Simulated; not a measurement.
# MnCo: the effect of functional

MnCo:

```
CELL_PARAMETERS angstrom
2.90957 0.00000 0.00000
0.00000 2.90957 0.00000
0.00000 0.00000 2.90957
ATOMIC_POSITIONS crystal
Co 0.50000 0.50000 0.50000
Mn 0.00000 0.00000 0.00000
```

The cell comes from a database or a generator and needn't be the stable form of this composition.

The cell isn't the ideal one: volume scaled by 1.06.

Alike in all runs:

```yaml
Program: an electronic-structure code
Task: single point
Potentials_or_basis: built-in PAW
k_mesh: 9 × 9 × 9
Occupations: fermi-dirac, width 0.05 eV
Spin: collinear spin, ferromagnetic start
Starting_moments: "[2.0, 4.0] μB"
```

**Question.** One run gave: pressure -18.4 GPa; moment 4.06 μB. Which functional did it use?
A. r2SCAN
B. PBEsol
C. LDA

**Answer.** B.

```tsv
functional	cutoff	pressure (GPa)	moment (μB)
LDA	420 eV (not typed: the program's choice for these potentials)	-25.4	4.06
PBEsol	420 eV (not typed: the program's choice for these potentials)	-18.4	4.06
r2SCAN	500 eV (not typed: the program's choice for these potentials)	-11.9	4.09
```

Caveats: the PAW data sets come from PBE, with cores solved anew for the run's functional, which leaves a small shift of forces and pressure; the magnetic or orbital state may not be the lowest (some runs).

Wall-clock times with 2 atoms in the input: LDA single point, 4.2 s; PBEsol single point, 5 s; r2SCAN single point, 11 s. They ran on one thread of Intel Xeon at 2.3 GHz. The times give a sense of scale, and aren't a controlled comparison. The hosts were shared with other jobs. The program was a development build.
